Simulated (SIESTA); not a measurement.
## Si under changes of volume

One of the cells (20.165 Å³/atom); the others are scaled copies at fixed shape and fractional positions:

```
Si
1.0
     0.00000    2.72185    2.72185
     2.72185    0.00000    2.72185
     2.72185    2.72185    0.00000
Si
2
Cartesian
  2.7219 2.7219 2.7219
  4.0828 4.0828 4.0828
```

| Property | Result |
| --- | --- |
| Program | SIESTA 5.4.2 |
| Functional | RPBE |
| Potentials or basis | PseudoDojo 0.4 standard (PBE files) |
| Basis | DZP (energy shift 0.003 Ry) |
| Grid cutoff | 500 Ry |
| Energy shift | 0.003 Ry |
| k mesh | 8 × 8 × 8 |
| Occupations | fermi-dirac, width 0.05 eV |
| Spin | no spin polarisation |

```csv
volume (Å³/atom),energy over the lowest point (meV/atom),pressure (GPa),gap on the mesh (eV)
18.955,?,?,?
19.358,33.29,7.4,0.63
19.761,17.42,5.2,0.66
20.165,6.88,3.2,0.70
20.568,1.24,1.3,0.73
20.971,0.00,-0.3,0.76
21.375,2.83,-1.9,0.79
```

Problem. What does the run at 18.955 Å³/atom give?

Solution. Energy over the lowest point 55.10 meV/atom; pressure 10.0 GPa; gap on the mesh 0.59 eV.

Worked out: A Birch-Murnaghan fit of order 3 (a polynomial in V^(-2/3)) to the other rows has its minimum at 20.89 Å³/atom with B0 = V·E''(V) = 85 GPa and B' = 3.8. It gives 55.03 meV/atom at 18.955 Å³/atom, against the run's 55.10, and -dE/dV = 9.9 GPa, against 10.0. A straight line through the other rows of the gap, of slope 1.63 eV per unit of ln V, extrapolates to 0.60 eV, against the run's 0.59.

Energies are extrapolated to zero smearing.

Caveats: the potentials were made for another functional, which shifts forces and pressure; the basis of atomic orbitals isn't converged, which shifts pressures, moduli and gaps.

A mesh can miss the band edges.

Cost: 7 timed runs behind this (RPBE single point; inputs of 2 atoms) took 27 to 33 s of wall time each (median 30 s), on one thread of Arm Neoverse V1. Launch command of the longest: `siesta < Si.fdf > Si.out 2>&1`. The hosts were shared with other jobs.
